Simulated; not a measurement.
# B2W: a trial structure relaxed, part 2 of 2

Aim: relax B2W from this start, structure listed in a database for this formula (P6_3/mmc, No. 194), and see where it ends.

DFT r2SCAN, scalar-relativistic, plane waves, PAW. Earlier steps stand in the parts before.

### Step 3. The relaxation

The input, input.yaml:

```yaml
crystal:
  lattice:
    - [3.0151548991, 0.0, 0.0]
    - [-1.5075774496, 2.611200739, 0.0]
    - [0.0, 0.0, 13.9567111]
  atoms:
    - { symbol: B, position: [0.33333333, 0.66666667, 0.52328069] }
    - { symbol: B, position: [0.66666667, 0.33333333, 0.47671931] }
    - { symbol: B, position: [0.0, 0.0, 0.25] }
    - { symbol: B, position: [0.33333333, 0.66666667, 0.97671931] }
    - { symbol: B, position: [0.66666667, 0.33333333, 0.25] }
    - { symbol: B, position: [0.66666667, 0.33333333, 0.02328069] }
    - { symbol: B, position: [0.33333333, 0.66666667, 0.75] }
    - { symbol: B, position: [0.0, 0.0, 0.75] }
    - { symbol: W, position: [0.33333333, 0.66666667, 0.13557818] }
    - { symbol: W, position: [0.66666667, 0.33333333, 0.63557818] }
    - { symbol: W, position: [0.33333333, 0.66666667, 0.36442182] }
    - { symbol: W, position: [0.66666667, 0.33333333, 0.86442182] }
basis:
  ecutwfc: 500
kpoints:
  mp_grid: { grid: [12, 12, 4] }
hamiltonian:
  xc: r2scan
scf:
  occupations: { method: gaussian, width: 0.1 }
output:
  forces: true
  stress: true
  eigenvalues: true
  write_density: true
  write_potential: true
  elf: true
  volumetric_format: npy
relax:
  adjacent_minimum: "off"
  f_tol: 0.01
  max_steps: 80
  cell: { stress_tol: 0.05 }
```

Command:

```bash
> dft run input.yaml --threads 1 --pin off --max-ram 2560MiB --backend cpu --events-out ev --progress --plain --runs-dir out
```

What it wrote:

```text
Warning: RAYON_NUM_THREADS=1 ignored (pool sized by the plan → 1); use --threads N
Engine: dft, x86_64-unknown-linux-gnu
Pseudopotentials: kind: paw
Pseudopotential: B, paw, valence charge 3, recommended cutoff 500 eV (meta_gga), B.paw
Pseudopotential: W, paw, valence charge 14, recommended cutoff 500 eV (meta_gga), W.paw
Functional definition: r2SCAN
  parameter k0 = 0.174
  parameter k1 = 0.065
  parameter a1 = 4.9479
  exchange = r2scan_x(k0 = k0, k1 = k1, a1 = a1)
  correlation = r2scan_c
Crystal: 12 atoms, lattice volume = 109.884 Å³
Basis set: ecut = 500 eV, 2835 PW (Γ), exchange–correlation on 96×96×432 points (64 copies of the dense FFT grid, shifted against one another)
Bands: 52, of which v1, the nominal top of the filled ones, is band 40 counted from 1 (39 counted from 0)
Symmetry: 24 space group operations
Space group: P63/mmc (ITA 194), of the structure as read, at distance tolerance 4.8e-5 Å
k-points: 57 of 576
Non-local potential: B, projectors of the file, l = 0: 2, l = 1: 2, l = 2: 1
Non-local potential: W, projectors of the file, l = 0: 3, l = 1: 2, l = 2: 2, l = 3: 1
PAW form: soft (Blöchl's): semilocal exchange-correlation on the pseudo side does not see the compensation charge
PAW frozen core: B, regenerated for the run's functional (the file was generated under x = pbe(κ = 0.804, μ = 0.2195149727645171), c = pbe(β = 0.06672455060314922))
PAW frozen core: W, regenerated for the run's functional (the file was generated under x = pbe(κ = 0.804, μ = 0.2195149727645171), c = pbe(β = 0.06672455060314922))
PAW one-centre angular grid: B, 302 points (default); XC on 160 Gauss nodes
PAW one-centre angular grid: W, 590 points (default); XC on 160 Gauss nodes
Initial density: superposition of atomic densities (neutral atoms: chi_scale 0, normalization atom), corrected by the library's trained network
Initial wavefunctions: pseudopotential atomic-orbital guess
Functional: x = r2scan, c = r2scan; τ floored in thin density (d = 2e-4 eV/Å³)
SCF iter   1: F=—  HF=-42845.438446 eV  |F-HF|=—  |Δ(HF+E_count)|=         —  Δρ=1.34e-2  dr2=3.92e-1  dr2_τ=1.23e0  ethr=1.77e-3  ⟨swp⟩=6.5  Hψ=12391  notcnv=0  defer=3
preconditioner: auto → Kerker (q_TF=auto, 2.588 Å⁻¹)  [metal: Δε(μ)=0.034 eV  Ē_g=9.148 eV  σ=0.100 eV  W_gap=0.19  n_scr=40 (ndim 8)  ℏωp=24.5 eV  f_vac=0.000  D(μ)=2.15/eV (n_scr^D=8)]
SCF iter   2: F=—  HF=-42845.666216 eV  |F-HF|=—  |Δ(HF+E_count)|=   2.28e-1  Δρ=6.69e-3  dr2=1.04e-1  dr2_τ=3.40e-3  ethr=4.90e-4  ⟨swp⟩=2.0  Hψ=5208  notcnv=0  defer=260
SCF iter   3: F=—  HF=-42845.657769 eV  |F-HF|=—  |Δ(HF+E_count)|=   8.45e-3  Δρ=1.68e-3  dr2=9.49e-3  dr2_τ=4.30e-4  ethr=1.30e-4  ⟨swp⟩=2.0  Hψ=3839  notcnv=0  defer=260
SCF iter   4: F=—  HF=-42845.657143 eV  |F-HF|=—  |Δ(HF+E_count)|=   6.26e-4  Δρ=3.80e-4  dr2=3.59e-4  dr2_τ=9.95e-6  ethr=1.19e-5  ⟨swp⟩=2.0  Hψ=3749  notcnv=0  defer=260
SCF iter   5: F=—  HF=-42845.657189 eV  |F-HF|=—  |Δ(HF+E_count)|=   4.62e-5  Δρ=1.04e-4  dr2=1.11e-5  dr2_τ=5.17e-7  ethr=4.49e-7  ⟨swp⟩=2.0  Hψ=4407  notcnv=0  defer=260
SCF iter   6: F=—  HF=-42845.657197 eV  |F-HF|=—  |Δ(HF+E_count)|=   7.58e-6  Δρ=2.24e-5  dr2=5.71e-7  dr2_τ=2.36e-8  ethr=1.39e-8  ⟨swp⟩=2.0  Hψ=4448  notcnv=0  defer=260
SCF iter   7: F=-42845.657197 eV  HF=-42845.657197 eV  |F-HF|=5.62e-9  |Δ(HF+E_count)|=   2.78e-7  Δρ=5.00e-6  dr2=3.13e-8  dr2_τ=1.27e-9  ethr=1.25e-10  ⟨swp⟩=16.5  Hψ=23534  notcnv=0
SCF 1 converged in 7 iterations: F = -42845.657197 eV  dr2 = 3.13e-8
relax step   1: F+E_penalty+E_count = -42845.65719693 eV  Δ(F+E_penalty+E_count) = +0.000e0 eV  max|allowed force component| = 1.821e-2 eV/Å  Δτ_max = 0.0000 Å  P = -0.840 GPa  Ω = 109.884 Å³  (7 SCF iters, dr2 threshold 1.00e-7 eV, accepted)
Crystal: 12 atoms, lattice volume = 109.559 Å³
Initial density: handed on by an earlier stage of this run
Initial wavefunctions: those handed on with the density
iter 1 solved again at ethr=7.49e-7 eV; its pass at ethr=3.10e-3 eV (dr2=5.99e-4 eV) is discarded
SCF iter   1: F=—  HF=-42845.657322 eV  |F-HF|=—  |Δ(HF+E_count)|=         —  Δρ=6.45e-4  dr2=5.71e-4  dr2_τ=1.96e-3  ethr=7.49e-7  ⟨swp⟩=2.4  Hψ=12648  notcnv=0
preconditioner: auto → Kerker (q_TF=auto, 2.589 Å⁻¹)  [metal: Δε(μ)=0.069 eV  Ē_g=9.244 eV  σ=0.100 eV  W_gap=0.37  n_scr=40 (ndim 8)  ℏωp=24.6 eV  f_vac=0.000  D(μ)=2.10/eV (n_scr^D=8)]
SCF iter   2: F=—  HF=-42845.658589 eV  |F-HF|=—  |Δ(HF+E_count)|=   1.27e-3  Δρ=3.50e-4  dr2=1.64e-4  dr2_τ=5.94e-6  ethr=7.14e-7  ⟨swp⟩=2.0  Hψ=4941  notcnv=0
SCF iter   3: F=—  HF=-42845.658567 eV  |F-HF|=—  |Δ(HF+E_count)|=   2.18e-5  Δρ=7.02e-5  dr2=7.51e-6  dr2_τ=1.03e-6  ethr=2.05e-7  ⟨swp⟩=2.0  Hψ=4231  notcnv=0
SCF iter   4: F=—  HF=-42845.658566 eV  |F-HF|=—  |Δ(HF+E_count)|=   9.04e-7  Δρ=3.14e-5  dr2=1.20e-6  dr2_τ=1.55e-7  ethr=1.50e-9  ⟨swp⟩=12.9  Hψ=24222  notcnv=0
SCF iter   5: F=-42845.658566 eV  HF=-42845.658566 eV  |F-HF|=4.48e-8  |Δ(HF+E_count)|=   1.72e-7  Δρ=1.02e-5  dr2=1.68e-7  dr2_τ=5.06e-9  ethr=1.50e-9  ⟨swp⟩=10.0  Hψ=19782  notcnv=0
SCF 2 converged in 5 iterations: F = -42845.658566 eV  dr2 = 1.68e-7
relax step   2: F+E_penalty+E_count = -42845.65856624 eV  Δ(F+E_penalty+E_count) = -1.369e-3 eV  max|allowed force component| = 1.978e-2 eV/Å  Δτ_max = 0.0014 Å  P = +0.070 GPa  Ω = 109.559 Å³  energy of the carried Pulay correction = +1.267e-4 eV  (5 SCF iters, dr2 threshold 1.20e-6 eV, accepted)
Crystal: 12 atoms, lattice volume = 109.586 Å³
iter 1 solved again at ethr=1.79e-8 eV; its pass at ethr=3.10e-3 eV (dr2=1.44e-5 eV) is discarded
SCF iter   1: F=—  HF=-42845.658593 eV  |F-HF|=—  |Δ(HF+E_count)|=         —  Δρ=8.22e-5  dr2=1.34e-5  dr2_τ=3.34e-5  ethr=1.79e-8  ⟨swp⟩=2.3  Hψ=12558  notcnv=0
preconditioner: auto → Kerker (q_TF=auto, 2.589 Å⁻¹)  [metal: Δε(μ)=0.066 eV  Ē_g=9.239 eV  σ=0.100 eV  W_gap=0.36  n_scr=40 (ndim 8)  ℏωp=24.6 eV  f_vac=0.000  D(μ)=2.10/eV (n_scr^D=8)]
SCF iter   2: F=—  HF=-42845.658609 eV  |F-HF|=—  |Δ(HF+E_count)|=   1.56e-5  Δρ=5.05e-5  dr2=5.39e-6  dr2_τ=4.14e-8  ethr=1.68e-8  ⟨swp⟩=2.6  Hψ=5060  notcnv=0
SCF iter   3: F=—  HF=-42845.658608 eV  |F-HF|=—  |Δ(HF+E_count)|=   1.07e-6  Δρ=8.71e-6  dr2=1.23e-7  dr2_τ=3.14e-8  ethr=6.74e-9  ⟨swp⟩=2.0  Hψ=4229  notcnv=0
SCF iter   4: F=-42845.658608 eV  HF=-42845.658608 eV  |F-HF|=9.40e-9  |Δ(HF+E_count)|=   9.64e-9  Δρ=4.09e-6  dr2=2.35e-8  dr2_τ=1.68e-9  ethr=6.58e-11  ⟨swp⟩=9.4  Hψ=18572  notcnv=0
SCF 3 converged in 4 iterations: F = -42845.658608 eV  dr2 = 2.35e-8
relax step   3: F+E_penalty+E_count = -42845.65860770 eV  Δ(F+E_penalty+E_count) = -4.145e-5 eV  max|allowed force component| = 8.162e-3 eV/Å  Δτ_max = 0.0005 Å  P = +0.001 GPa  Ω = 109.586 Å³  energy of the carried Pulay correction = +1.159e-4 eV  (4 SCF iters, dr2 threshold 5.27e-8 eV, accepted)
Initial wavefunctions: pseudopotential atomic-orbital guess (no wavefunctions were taken with the density)
iter 1 solved again at ethr=5.48e-8 eV; its pass at ethr=3.10e-3 eV (dr2=4.38e-5 eV) is discarded
SCF iter   1: F=—  HF=-42845.658498 eV  |F-HF|=—  |Δ(HF+E_count)|=         —  Δρ=8.39e-6  dr2=3.24e-8  dr2_τ=9.39e-8  ethr=5.48e-8  ⟨swp⟩=4.0  Hψ=21562  notcnv=0
SCF iter   2: F=—  HF=-42845.658499 eV  |F-HF|=—  |Δ(HF+E_count)|=   8.30e-7  Δρ=4.41e-6  dr2=1.07e-8  dr2_τ=2.53e-9  ethr=4.06e-11  ⟨swp⟩=3.0  Hψ=6247  notcnv=0
SCF iter   3: F=—  HF=-42845.658499 eV  |F-HF|=—  |Δ(HF+E_count)|=   2.95e-9  Δρ=6.31e-7  dr2=9.44e-10  dr2_τ=7.01e-11  ethr=1.33e-11  ⟨swp⟩=2.7  Hψ=5252  notcnv=0
SCF iter   4: F=-42845.658499 eV  HF=-42845.658499 eV  |F-HF|=2.18e-11  |Δ(HF+E_count)|=  5.09e-11  Δρ=2.42e-7  dr2=7.72e-11  dr2_τ=9.10e-12  ethr=1.00e-12  ⟨swp⟩=7.7  Hψ=17569  notcnv=0
SCF 4 converged in 4 iterations: F = -42845.658499 eV  dr2 = 7.72e-11
relax step   4: F+E_penalty+E_count = -42845.65849895 eV  Δ(F+E_penalty+E_count) = +1.087e-4 eV  max|allowed force component| = 8.101e-3 eV/Å  Δτ_max = 0.0000 Å  P = -0.000 GPa  Ω = 109.586 Å³  stress off target by 5.52e-3 GPa  SCF on the basis re-selected at this cell (its energy is not comparable with the rows above)  (4 SCF iters)
basis re-selected at this cell: Δ(F+E_penalty+E_count) = +1.087e-4 eV, ΔP = -0.001 GPa vs the last step (what re-selecting the basis moved, of the pressure what is left beyond the Pulay correction that the steps carried, after the strain that the cell walked since its last selection, with what the two solves' SCF thresholds leave and, on support functions, any second-order correction that the steps lacked; it is no measure of the basis error at this ecutwfc). This SCF's stress stands 5.52e-3 GPa from its target on what of the cell is left free (relax.cell.stress_tol is 5.00e-2 GPa) and its largest allowed force component is 8.10e-3 eV/Å (relax.f_tol is 1.00e-2 eV/Å): within both
SCF converged after 4 iterations
Free energy (F): -42845.658499 eV
Harris-Foulkes:  -42845.658499 eV  (|F-HF|=2.18e-11)
Internal energy: -42845.647979 eV  (E = F + TS)
E sigma→0 (E₀):  -42845.653239 eV
Entropy (-TS):   -0.010520 eV (-0.877 meV/atom)
Fermi energy:    19.184579 eV
--- Per-component energies (eV) ---
  E_band       = -355.513643
  E_kinetic    = 2216.977960
  E_local      = -3153.181559  (includes V_loc(G=0)·N_el)
  E_nonlocal   = 90.833680
  E_hartree    = 1180.375764
  E_xc         = -1256.303406
  E_vxc        = -1383.066291  (∫ρ·V_xc dr)
  E_paw        = -35014.657009  (= ΣΔE_a)
  E_vpaw       = -557.799279  (= ΣTr[D̂ρ^β])
  E_aug_tail   = -0.000209  (compensation charges beyond the density's cutoff)
  E_vtau       = 69.970475  (kinetic-family band-sum trace: ∫τ·v_τ [+ j·A + Jᵃ·Aᵃ] dr)
  E_ewald      = -6907.193868
  E_core_change = -2.499332  (= ΣΔE_core)
  E_smearing   = -0.010520  (= −TS)
  E_closure    = 0.000000  (closes the sum)
  Σ components = -42845.658499   (vs F -42845.658499, Δ=0.00e0)
--- Forces (eV/Å), atoms counted from 1 ---
  atom   1  B      0.00000000    -0.00000000    -0.00810143
  atom   2  B     -0.00000000     0.00000000     0.00810143
  atom   3  B     -0.00000000     0.00000000     0.00000000
  atom   4  B      0.00000000    -0.00000000     0.00810143
  atom   5  B      0.00000000    -0.00000000    -0.00000000
  atom   6  B     -0.00000000     0.00000000    -0.00810143
  atom   7  B     -0.00000000     0.00000000     0.00000000
  atom   8  B      0.00000000    -0.00000000    -0.00000000
  atom   9  W     -0.00000000     0.00000000    -0.00077327
  atom  10  W      0.00000000    -0.00000000    -0.00077327
  atom  11  W     -0.00000000     0.00000000     0.00077327
  atom  12  W      0.00000000    -0.00000000     0.00077327
  max |Σ_I F_I| component: 6.25e-17 eV/Å
--- Stress (GPa, compression-positive) ---
       -0.002951      -0.000000      -0.000000
       -0.000000      -0.002951       0.000000
       -0.000000       0.000000       0.005518
  P = ⅓ Tr σ = -0.0001 GPa (-0.001 kbar)
--- Band table (eV; the first three rows and the last of 57) ---
  k-point 0: bands = ["-57.3801", "-57.3800", "-57.3751", "-57.3749", "-21.3152", "-21.2963", "-21.1623", "-21.1426", "-20.7611", "-20.7611", "-20.7598", "-20.7598", "-20.7480", "-20.7480", "-20.7468", "-20.7468", "2.8317", "3.1346", "5.2247", "6.2182", "8.3987", "9.9473", "11.7069", "12.9385", "14.4058", "14.4058", "14.4562", "14.4562", "14.8606", "15.3111", "16.4953", "16.4953", "16.5988", "16.5988", "17.1164", "17.1164", "17.3145", "17.5417", "17.5417", "17.6959", "18.4288", "18.4288", "19.6138", "19.6138", "19.9123", "19.9123", "20.1161", "20.1161", "21.8288", "21.8288", "23.0252", "23.0252"]
  k-point 1: bands = ["-57.3801", "-57.3800", "-57.3750", "-57.3749", "-21.3127", "-21.2994", "-21.1591", "-21.1452", "-20.7609", "-20.7609", "-20.7600", "-20.7600", "-20.7478", "-20.7478", "-20.7469", "-20.7469", "2.8689", "3.0809", "5.3533", "6.0391", "8.6274", "9.6785", "11.9454", "12.7830", "14.4133", "14.4133", "14.4490", "14.4490", "14.9375", "15.2516", "16.4951", "16.4951", "16.5623", "16.5623", "17.2013", "17.2013", "17.3710", "17.5028", "17.5028", "17.6398", "18.5114", "18.5114", "19.2307", "19.2307", "20.1769", "20.1769", "20.1776", "20.1776", "21.9467", "21.9467", "22.7999", "22.7999"]
  k-point 2: bands = ["-57.3801", "-57.3801", "-57.3750", "-57.3750", "-21.3064", "-21.3064", "-21.1518", "-21.1518", "-20.7605", "-20.7605", "-20.7605", "-20.7605", "-20.7474", "-20.7474", "-20.7474", "-20.7474", "2.9669", "2.9669", "5.6745", "5.6745", "9.1386", "9.1386", "12.3970", "12.3970", "14.4312", "14.4312", "14.4312", "14.4312", "15.1025", "15.1025", "16.5125", "16.5125", "16.5125", "16.5125", "17.3709", "17.3709", "17.3709", "17.3709", "17.5056", "17.5056", "18.7905", "18.7905", "18.7905", "18.7905", "20.2684", "20.2684", "20.2684", "20.2684", "22.3262", "22.3262", "22.3262", "22.3262"]
  k-point 56: bands = ["-57.3342", "-57.3342", "-57.3293", "-57.3293", "-21.1948", "-21.1948", "-21.1837", "-21.1837", "-21.1760", "-21.1760", "-21.1705", "-21.1705", "-21.1622", "-21.1622", "-21.0378", "-21.0378", "7.6607", "7.6607", "7.6685", "7.6685", "9.0773", "9.0773", "10.2522", "10.2522", "10.8977", "10.8977", "11.9994", "11.9994", "13.6514", "13.6514", "13.8107", "13.8107", "14.5241", "14.5241", "15.2063", "15.2063", "16.4746", "16.4746", "19.1525", "19.1525", "20.6054", "20.6054", "20.6894", "20.6894", "21.9875", "21.9875", "22.5745", "22.5745", "24.2214", "24.2214", "24.9618", "24.9618"]
--- Relaxed structure (3 steps of the walk, 3 accepted, 1 SCFs on fresh bases) ---
  F+E_penalty+E_count = -42845.65849895 eV   max|allowed force component| = 8.101e-3 eV/Å   (the final SCF, on the basis selected at the relaxed cell)
  cell:  # Å, volume = 109.5862 Å³
    - [3.010302861099197, 2.882103731135515e-11, -1.3083611622613959e-33]
    - [-1.5051514305745581, 2.606998750782472, -4.657690133802318e-34]
    - [-9.0258610838197e-33, -5.9860633094762775e-33, 13.963842288202096]
  atoms:
    - { symbol: B, position: [0.33333333333333326, 0.6666666666666666, 0.5232786050030627] }
    - { symbol: B, position: [0.6666666666666665, 0.3333333333333333, 0.47672139499693733] }
    - { symbol: B, position: [-5.218655569395761e-34, -3.981057627887033e-34, 0.25] }
    - { symbol: B, position: [0.33333333333333326, 0.6666666666666666, 0.9767213949969372] }
    - { symbol: B, position: [0.6666666666666665, 0.3333333333333333, 0.25] }
    - { symbol: B, position: [0.6666666666666665, 0.3333333333333333, 0.023278605003062676] }
    - { symbol: B, position: [0.33333333333333326, 0.6666666666666666, 0.7500000000000001] }
    - { symbol: B, position: [6.167106135303676e-34, 3.8863010294629414e-34, 0.7500000000000001] }
    - { symbol: W, position: [0.33333333333333326, 0.6666666666666666, 0.13546619269866927] }
    - { symbol: W, position: [0.6666666666666665, 0.3333333333333333, 0.6354661926986693] }
    - { symbol: W, position: [0.33333333333333326, 0.6666666666666666, 0.36453380730133067] }
    - { symbol: W, position: [0.6666666666666665, 0.3333333333333333, 0.8645338073013307] }
```

It took 2.3 min on 1 thread of Intel Xeon Platinum 8488C (Sapphire Rapids), shared host; peak memory 0.87 GiB.

The steps of the relaxation:

| step | energy from step 1 (eV/cell) | largest force component (eV/Å) | pressure (GPa) | volume (Å³) |
| --- | --- | --- | --- | --- |
| 1 | 0.0000 | 0.0182 | -0.84 | 109.88 |
| 2 | -0.0014 | 0.0198 | 0.07 | 109.56 |
| 3 | -0.0014 | 0.0082 | 0.00 | 109.59 |
| 4 | -0.0013 | 0.0081 | 0.00 | 109.59 |

Step 1 is the start. Step 4 repeats the geometry before it on a plane-wave basis chosen anew for that cell, so its energy need not be comparable with the rows above.

|  | before | after | change |
| --- | --- | --- | --- |
| a (Å) | 3.015 | 3.010 | -0.2 % |
| b (Å) | 3.015 | 3.010 | -0.2 % |
| c (Å) | 13.957 | 13.964 | +0.1 % |
| volume (Å³/atom) | 9.16 | 9.13 | -0.3 % |
| shortest distance (Å) | 1.741 | 1.738 | -0.2 % |
| space group (0.01 Å) | P6_3/mmc | P6_3/mmc | same |

Forces and stress were held to the start's 24 operations: a distortion of lower symmetry was not tested.

Density in a lattice plane of the grid's cell (edges 3.01 and 13.96 Å, at 0.333 of the third edge), which holds B and W.

Ten even steps from '0' (0.24 e/Å³) to '9' (4.78 e/Å³):
```
000000
000595
000898
000010
010000
000010
000898
000595
000000
000000
000000
000000
010000
000000
000101
000000
010000
000000
000000
000000
```
Columns run along the first of these edges and rows up along the second, over one cell in 6 and 20 even steps from the bottom left corner. Atoms in the plane (fractional): B at (0.67, 0.48), B at (0.67, 0.25), B at (0.67, 0.02), W at (0.67, 0.64), W at (0.67, 0.86).

ELF in the same plane.

Ten even steps from '0' (0.00) to '9' (0.80):
```
666555
253787
243838
585242
898424
585242
243838
253787
666555
757616
646737
233576
243343
535777
868505
535777
243343
233576
646737
757616
```
Columns run along the first of these edges and rows up along the second, over one cell in 6 and 20 even steps from the bottom left corner. Atoms in the plane (fractional): B at (0.67, 0.48), B at (0.67, 0.25), B at (0.67, 0.02), W at (0.67, 0.64), W at (0.67, 0.86).

Both are smooth fields of the valence electrons: close to the nuclei they are not physical.

Maxima of ELF outside the ion cores: 0.84 on the B–B line, 0.9 Å from B; 0.72 on the B–W line, 0.8 Å from B; 0.71 beside B, off the lines to its neighbours, 0.9 Å from B.

### Step 4. Variant: xc rpbe, ecutwfc left out

The input, input.yaml:

```yaml
crystal:
  lattice:
    - [3.0103028611, 0.0, 0.0]
    - [-1.5051514306, 2.6069987508, 0.0]
    - [0.0, 0.0, 13.9638422882]
  atoms:
    - { symbol: B, position: [0.3333333333, 0.6666666667, 0.523278605] }
    - { symbol: B, position: [0.6666666667, 0.3333333333, 0.476721395] }
    - { symbol: B, position: [0.0, 0.0, 0.25] }
    - { symbol: B, position: [0.3333333333, 0.6666666667, 0.976721395] }
    - { symbol: B, position: [0.6666666667, 0.3333333333, 0.25] }
    - { symbol: B, position: [0.6666666667, 0.3333333333, 0.023278605] }
    - { symbol: B, position: [0.3333333333, 0.6666666667, 0.75] }
    - { symbol: B, position: [0.0, 0.0, 0.75] }
    - { symbol: W, position: [0.3333333333, 0.6666666667, 0.1354661927] }
    - { symbol: W, position: [0.6666666667, 0.3333333333, 0.6354661927] }
    - { symbol: W, position: [0.3333333333, 0.6666666667, 0.3645338073] }
    - { symbol: W, position: [0.6666666667, 0.3333333333, 0.8645338073] }
kpoints:
  mp_grid: { grid: [12, 12, 4] }
hamiltonian:
  xc: rpbe
scf:
  occupations: { method: gaussian, width: 0.1 }
output:
  forces: true
  eigenvalues: true
  stress: true
```

Command:

```bash
> dft run input.yaml --threads 1 --pin off --max-ram 2560MiB --backend cpu --events-out ev --progress --plain --runs-dir out
```

What it wrote, shortened:

```text
Warning: RAYON_NUM_THREADS=1 ignored (pool sized by the plan → 1); use --threads N
[...]
Pseudopotentials: kind: paw
Pseudopotential: B, paw, valence charge 3, recommended cutoff 420 eV (normal), B.paw
Pseudopotential: W, paw, valence charge 14, recommended cutoff 420 eV (normal), W.paw
Functional definition: RPBE
[...]
Crystal: 12 atoms, lattice volume = 109.586 Å³
Basis set: ecut = 420 eV, 2075 PW (Γ), exchange–correlation on 48×48×192 points (8 copies of the dense FFT grid, shifted against one another)
Bands: 52, of which v1, the nominal top of the filled ones, is band 40 counted from 1 (39 counted from 0)
Symmetry: 24 space group operations
Space group: P63/mmc (ITA 194), of the structure as read, at distance tolerance 4.8e-5 Å
k-points: 57 of 576
[...]
SCF iter   1: F=—  HF=-42850.174878 eV  |F-HF|=—  |Δ(HF+E_count)|=         —  Δρ=8.52e-3  dr2=2.09e-1  ethr=1.77e-3  ⟨swp⟩=6.1  Hψ=12150  notcnv=0  defer=2
[...]
SCF converged after 7 iterations
Free energy (F): -42850.136569 eV
[...]
E sigma→0 (E₀):  -42850.130706 eV
Entropy (-TS):   -0.011726 eV (-0.977 meV/atom)
Fermi energy:    19.287552 eV
[...]
--- Forces (eV/Å), atoms counted from 1 ---
  atom   1  B     -0.00000000    -0.00000000    -0.01196941
  atom   2  B      0.00000000     0.00000000     0.01196941
  atom   3  B      0.00000000     0.00000000     0.00000000
  atom   4  B     -0.00000000    -0.00000000     0.01196941
  atom   5  B     -0.00000000    -0.00000000     0.00000000
  atom   6  B      0.00000000     0.00000000    -0.01196941
  atom   7  B      0.00000000     0.00000000     0.00000000
  atom   8  B     -0.00000000    -0.00000000     0.00000000
[...]
--- Stress (GPa, compression-positive) ---
        7.419243      -0.000000       0.000000
        0.000000       7.419243       0.000000
        0.000000       0.000000       9.473275
  P = ⅓ Tr σ = 8.1039 GPa (81.039 kbar)
--- Band table (eV; the first three rows and the last of 57) ---
[...]
```

Wall time 15 s (1 thread of Intel Xeon Platinum 8488C (Sapphire Rapids), shared host); peak memory 0.56 GiB.

| run | ending | energy change | pressure (GPa) | gap (eV) | force (eV/Å) | cycles | time |
| --- | --- | --- | --- | --- | --- | --- | --- |
| step 3 | converged | - | 0.0 | 0.00 | 0.01 | - | 2.3 min |
| variant | converged | not comparable | 8.1 | 0.00 | 0.07 | 7 | 15 s |

After a change of functional the difference of the totals has no physical meaning; the pressure goes from 0.0 to 8.1 GPa and the largest force goes from 0.01 to 0.07 eV/Å. The cutoff changed too.

### Step 5. Results

The summary covers parts 1 to 2. Changes of volume or cell count from the first structure of part 1.

Formation energies count from the elements, computed with the same settings in runs not shown here.

| quantity | value |
| --- | --- |
| cell | a = 3.010 Å, b = 3.010 Å, c = 13.964 Å, α = 90.00°, β = 90.00°, γ = 120.00° |
| space group | P6_3/mmc (No. 194) |
| volume | 9.13 Å³/atom |
| gap on the mesh | none (metal) |
| formation energy from the elements | -0.335 eV/atom |

In words: The space group stayed P6_3/mmc, and from the first guess the volume went from 9.16 to 9.13 Å³/atom. With -0.33 eV/atom it lies under the elements, which doesn't yet make it stable against other compounds of them. Spin-orbit coupling is left out for W.
